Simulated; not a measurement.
A run of the program:

Contents of input:

```
crystal:
  lattice:
    - [1.3242119532, 0.7645341276, 4.1647751762]
    - [-1.3242119532, 0.7645341276, 4.1647751762]
    - [0.0, -1.5290682553, 4.1647751762]
  atoms:
    - { symbol: Ir, position: [0.5, 0.5, 0.5], spin: 0.6 }
    - { symbol: Co, position: [0.0, 0.0, 0.0], spin: 2.0 }
hamiltonian:
  xc: { exchange: pbesol, correlation: pbesol, exx: { coeff: 0.25 } }
  pseudopotentials: { kind: paw }
magnetization:
  spin_polarized: true
kpoints:
  mp_grid: { grid: [6, 6, 6] }
scf:
  occupations: { method: fermi_dirac, width: 0.05 }
output:
  forces: true
  stress: true
  eigenvalues: true
relax:
  f_tol: 0.01
  max_steps: 40
  cell: { stress_tol: 0.05 }
```

Hardware: 1 × NVIDIA H100 80GB HBM3 with 2 threads of AMD EPYC 7R13 Processor (Zen 3) (shared host).

Task: How long does it take, and how much memory?

Result: Run time: 4.2 min on 1 × NVIDIA H100 80GB HBM3 with 2 threads of AMD EPYC 7R13 Processor (Zen 3) (shared host), peak memory 2.3 GiB. Counts: scf iterations 354, plane waves 525, k points 32, bands 23, ion steps 5.
